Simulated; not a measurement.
# NbRu: stress in a strained cell

NbRu is deformed so: equal xx and yy strain of +2 %. What stress and forces result, by LAPW, PAW and all-electron datasets made for the crystal?

Method: DFT PBEsol, scalar-relativistic.

### 1 Starting point

It takes space group P4/mmm (No. 123, tetragonal). The conventional cell has a = 3.000 Å, b = 3.000 Å, c = 3.380 Å, α = 90.00°, β = 90.00°, γ = 90.00°. Nb (site symmetry 4/mmm) is surrounded by 8 Ru at 2.71 Å and 4 Nb at 3.00 Å. Around Ru (site symmetry 4/mmm) lie 8 Nb at 2.71 Å and 4 Ru at 3.00 Å.

Structure file:

```
CELL_PARAMETERS angstrom
3.00000 0.00000 0.00000
0.00000 3.00000 0.00000
0.00000 0.00000 3.38000
ATOMIC_POSITIONS crystal
Nb 0.00000 0.00000 0.00000
Ru 0.50000 0.50000 0.50000
```

Atoms are numbered in the order of the input: Nb1, Ru2.

### 2 After the deformation

Space group P4/mmm before, P4/mmm after.

### 3 LAPW, all electrons

The input, input.yaml:

```yaml
crystal:
  lattice:
    - [3.06, 0.0, 0.0]
    - [0.0, 3.06, 0.0]
    - [0.0, 0.0, 3.38]
  atoms:
    - { symbol: Nb, position: [0.0, 0.0, 0.0] }
    - { symbol: Ru, position: [0.5, 0.5, 0.5] }
kpoints:
  mp_grid: { grid: [11, 11, 10] }
  band_path:
    path:
      - [0.0, 0.0, 0.0]
      - [0.0, 0.5, 0.0]
      - [0.5, 0.5, 0.0]
      - [0.0, 0.0, 0.0]
      - [0.0, 0.0, 0.5]
      - [0.0, 0.5, 0.5]
      - [0.5, 0.5, 0.5]
      - [0.0, 0.0, 0.5]
      - [0.0, 0.5, 0.0]
    npoints: 5
scf:
  occupations: { method: fermi_dirac, width: 0.05 }
hamiltonian:
  xc: pbesol
  pseudopotentials: { kind: all_electron, lapw: { basis_error: 0.0005 } }
output:
  forces: true
  stress: true
  eigenvalues: true
```

The run is started by

```sh
$ dft run input.yaml --threads 1 --pin off --max-ram 3072MiB --backend cpu --events-out ev --progress --plain --runs-dir out
```

What it wrote, shortened:

```text
LAPW: plane waves up to 8.387 Å⁻¹, error target 5.0e-4 eV per atom; small_component_spin mean_spin; Nb in spheres of 1.347 Å, 29 of its electrons in bands, Dirac shells []; Ru in spheres of 1.399 Å, 26 of its electrons in bands, Dirac shells []
[...]
Pseudopotentials: kind: all_electron
Pseudopotential: Nb, LAPW, valence charge 29, Koelling and Harmon's equation, gaussian nucleus
Pseudopotential: Ru, LAPW, valence charge 26, Koelling and Harmon's equation, gaussian nucleus
Functional definition: PBEsol
[...]
Crystal: 2 atoms, lattice volume = 31.649 Å³
Basis set: ecut = 268.00907189474157 eV, 305 PW (Γ), exchange–correlation at level 2
Bands: 33, of which v1, the nominal top of the filled ones, is band 28 counted from 1 (27 counted from 0)
Symmetry: 16 space group operations
Space group: P4/mmm (ITA 123), of the structure as read, at distance tolerance 3.2e-5 Å
k-points: 126 of 1210
[...]
SCF iter   1: F=—  HF=-227123.498546 eV  |F-HF|=—  |Δ(HF+E_count)|=         —  Δρ=5.44e-2  dr2=9.28e-1  ethr=1.68e-3  ⟨swp⟩=2.0  Hψ=25910  notcnv=0
[...]
the basis was enlarged: its passes take 517.8 KiB over the memory plan, 1 of 1 planned eigensolver slots
[...]
SCF iter  11: F=-227122.259460 eV  HF=-227122.259460 eV  |F-HF|=4.02e-9  |Δ(HF+E_count)|=   5.14e-8  Δρ=5.67e-6  dr2=1.26e-8  ethr=6.06e-10  ⟨swp⟩=2.0  Hψ=12500  notcnv=0
[...]
NSCF: frozen V_eff on 41 k-points
SCF converged after 11 iterations
Free energy (F): -227122.259460 eV
[...]
E sigma→0 (E₀):  -227122.248394 eV
Entropy (-TS):   -0.022132 eV (-11.066 meV/atom)
Fermi energy:    22.826416 eV
[...]
--- Forces (eV/Å), atoms counted from 1 ---
  atom   1  Nb    -0.00000000     0.00000000     0.00000000
  atom   2  Ru    -0.00000000    -0.00000000     0.00000000
[...]
--- Stress (GPa, compression-positive) ---
       -5.423279       0.000000       0.000000
        0.000000      -5.423279       0.000000
        0.000000       0.000000      -5.301919
  P = ⅓ Tr σ = -5.3828 GPa (-53.828 kbar)
--- Band table (eV; the first three rows and the last of 126) ---
[...]
```

Wall time 44 s (1 thread of Arm Neoverse V2, shared host); peak memory 0.59 GiB.

Result: pressure -5.38 GPa; no gap.

### 4 PAW with frozen cores

The input, input.yaml:

```yaml
crystal:
  lattice:
    - [3.06, 0.0, 0.0]
    - [0.0, 3.06, 0.0]
    - [0.0, 0.0, 3.38]
  atoms:
    - { symbol: Nb, position: [0.0, 0.0, 0.0] }
    - { symbol: Ru, position: [0.5, 0.5, 0.5] }
kpoints:
  mp_grid: { grid: [11, 11, 10] }
scf:
  occupations: { method: fermi_dirac, width: 0.05 }
hamiltonian:
  xc: pbesol
  pseudopotentials: { kind: paw }
output:
  forces: true
  stress: true
  eigenvalues: true
  efg: { contact_densities: true }
  write_density: true
  write_potential: true
  elf: true
  volumetric_format: npy
```

The run is started by

```sh
$ dft run input.yaml --threads 1 --pin off --max-ram 3072MiB --backend cpu --events-out ev --progress --plain --runs-dir out
```

What it wrote, shortened:

```text
Nb, Ru: output.efg is read without spin–orbit coupling, which moves field gradients at and beside such atoms by some per cent and up to a factor of two; PAW files take it under magnetization.noncollinear and magnetization.spin_orbit
[...]
Pseudopotentials: kind: paw
Pseudopotential: Nb, paw, valence charge 13, recommended cutoff 420 eV (normal)
Pseudopotential: Ru, paw, valence charge 16, recommended cutoff 420 eV (normal)
[... 1 set-up line as earlier in the session ...]
[...]
Crystal: 2 atoms, lattice volume = 31.649 Å³
Basis set: ecut = 420 eV, 643 PW (Γ), exchange–correlation on 48×48×48 points (8 copies of the dense FFT grid, shifted against one another)
Bands: 19, of which v1, the nominal top of the filled ones, is band 15 counted from 1 (14 counted from 0)
[... 2 set-up lines as earlier in the session ...]
k-points: 126 of 1210
[...]
  atom   1  Nb     0.00000000     0.00000000     0.00000000
  atom   2  Ru     0.00000000     0.00000000     0.00000000
[...]
--- Stress (GPa, compression-positive) ---
       -5.409783       0.000000       0.000000
        0.000000      -5.409783       0.000000
        0.000000       0.000000      -5.273096
  P = ⅓ Tr σ = -5.3642 GPa (-53.642 kbar)
--- PAW observables at the nuclei: V_zz in 10²¹ V/m², potentials from the cell's mean, atoms counted from 1 ---
  atom   1  Nb V_zz =    +0.061711   η = 0.0000   by run symmetry: allowed
            electrostatic potential = -6146.830452 V   contact ρ = 540052.670404 e/Å³
  atom   2  Ru V_zz =    +3.154808   η = 0.0000   by run symmetry: allowed
            electrostatic potential = -6802.564570 V   contact ρ = 718384.157808 e/Å³
--- Band table (eV; the first three rows and the last of 126) ---
  k-point 0: bands = ["-52.1579", "-34.6594", "-22.1850", "-22.1254", "-22.1254", "-10.6415", "-10.4924", "-10.4924", "13.1954", "14.9616", "15.1627", "18.3410", "18.3410", "19.1602", "20.9639", "22.1676", "24.2195", "24.3894", "24.3894"]
[...]
```

It took 5.8 s on 1 thread of Arm Neoverse V2, shared host; peak memory 0.41 GiB.

In short: pressure -5.36 GPa; no gap; Vzz Nb1 0.06 (η = 0.00), Ru2 3.15 (η = 0.00) (10²¹ V/m²).

Density in a lattice plane of the grid's cell (edges 3.06 and 3.38 Å, at 0.000 of the third edge), which holds Nb.

Ten even steps from '0' (0.19 e/Å³) to '9' (5.05 e/Å³):
```
9999642000000000246999
9997531000000000135799
8765321000000000123567
5443110000000000011344
2211000000000000000112
0000000000000000000000
0000000000000000000000
0000000000000000000000
0000000000000000000000
0000000000000000000000
0000000000000000000000
0000000000000000000000
0000000000000000000000
0000000000000000000000
2211000000000000000112
5443110000000000011344
8765321000000000123567
9997531000000000135799
9999642000000000246999
8999742100000001247999
```
Columns run along the first of these edges and rows up along the second, over one cell in 22 and 20 even steps from the bottom left corner. Atoms in the plane (fractional): Nb at (0.00, 0.00).

ELF in the same plane.

Ten even steps from '0' (0.05) to '9' (0.77):
```
2479986312232213689974
7799975212333212579997
9999863222343222368999
8887542223454322245788
6554322234555432223455
2211112344555443211112
0111223445555544322111
1122334444444444433221
2333444444444444444333
3334445544444445544433
2333444444444444444333
1122334444444444433221
0111223445555544322111
2211112344555443211112
6554322234555432223455
8887542223454322245788
9999863222343222368999
7799975212333212579997
2479986312232213689974
0258986311222113689852
```
Columns run along the first of these edges and rows up along the second, over one cell in 22 and 20 even steps from the bottom left corner. Atoms in the plane (fractional): Nb at (0.00, 0.00).

Both are smooth fields of the valence electrons: close to the nuclei they are not physical.

### 5 Datasets made for this crystal

Changes to input.yaml since step 4:

```diff
@@ -14,3 +14,3 @@
   xc: pbesol
-  pseudopotentials: { kind: paw }
+  pseudopotentials: { kind: all_electron, datasets: crystal }
 output:
@@ -20,5 +20 @@
   efg: { contact_densities: true }
-  write_density: true
-  write_potential: true
-  elf: true
-  volumetric_format: npy
```

The run is started by

```sh
$ dft run input.yaml --threads 1 --pin off --max-ram 3072MiB --backend cpu --events-out ev --progress --plain --runs-dir out
```

What it wrote, shortened:

```text
[...]
band count auto-derived: 21 (N_el = 29.0; filled up to band 15; 19 by the electrons, moments and atoms)
Nb, Ru: output.efg is read without spin–orbit coupling, which moves field gradients at and beside such atoms by some per cent and up to a factor of two; PAW files take it under magnetization.noncollinear and magnetization.spin_orbit
[...]
[... 1 set-up line as earlier in the session ...]
Pseudopotential: Nb, paw, valence charge 13, recommended cutoff 260 eV (normal), Koelling and Harmon's equation, gaussian nucleus
Pseudopotential: Ru, paw, valence charge 16, recommended cutoff 260 eV (normal), Koelling and Harmon's equation, gaussian nucleus
[... 1 set-up line as earlier in the session ...]
[...]
Crystal: 2 atoms, lattice volume = 31.649 Å³
Basis set: ecut = 260 eV, 281 PW (Γ), exchange–correlation on 36×36×36 points (8 copies of the dense FFT grid, shifted against one another)
[...]
  atom   1  Nb    -0.00000000     0.00000000     0.00000000
  atom   2  Ru    -0.00000000     0.00000000     0.00000000
[...]
--- Stress (GPa, compression-positive) ---
       -5.421511       0.000000       0.000000
        0.000000      -5.421511       0.000000
        0.000000       0.000000      -5.299605
  P = ⅓ Tr σ = -5.3809 GPa (-53.809 kbar)
--- PAW observables at the nuclei: V_zz in 10²¹ V/m², potentials from the cell's mean, atoms counted from 1 ---
  atom   1  Nb V_zz =    +0.073332   η = 0.0000   by run symmetry: allowed
            electrostatic potential = -6145.011599 V   contact ρ = 540107.670291 e/Å³
  atom   2  Ru V_zz =    +3.293388   η = 0.0000   by run symmetry: allowed
            electrostatic potential = -6800.873376 V   contact ρ = 718412.700378 e/Å³
--- Band table (eV; the first three rows and the last of 126) ---
  k-point 0: bands = ["-49.9587", "-32.4676", "-19.9863", "-19.9269", "-19.9269", "-8.4476", "-8.2983", "-8.2983", "15.3847", "17.1514", "17.3523", "20.5319", "20.5319", "21.3513", "23.1567", "24.3605", "26.4127", "26.5825", "26.5825"]
[...]
```

It took 16 s on 1 thread of Arm Neoverse V2, shared host; peak memory 0.66 GiB.

This run gives: pressure -5.38 GPa; no gap; Vzz Nb1 0.07 (η = 0.00), Ru2 3.29 (η = 0.00) (10²¹ V/m²).

### 6 Stress and forces compared

Stress (GPa, compression positive):

```
          method     xx     yy     zz    yz    xz    xy
            LAPW  -5.42  -5.42  -5.30  0.00  0.00  0.00
             PAW  -5.41  -5.41  -5.27  0.00  0.00  0.00
crystal datasets  -5.42  -5.42  -5.30  0.00  0.00  0.00
```

```
          method  pressure (GPa)  Vzz Nb1 (10²¹ V/m²)  Vzz Ru2 (10²¹ V/m²)  SCF cycles, all passes
            LAPW           -5.38                    –                    –                      11
             PAW           -5.36                 0.06                 3.15                       6
crystal datasets           -5.38                 0.07                 3.29                      10
```

### 7 Outcome

| quantity | value |
| --- | --- |
| pressure | LAPW -5.38, PAW -5.36, crystal datasets -5.38 GPa |
| largest shear or deviatoric stress (LAPW) | 0.08 GPa |

**Reading.** The largest part of the stress beyond the pressure is 0.08 GPa in size, in the zz component; the atoms are carried along and not relaxed. No run of the undeformed cell stands beside it, so the pressure holds what the given cell had before the change. PAW: stress within 0.03 GPa of LAPW. Crystal datasets: stress within 0.01 GPa of LAPW.
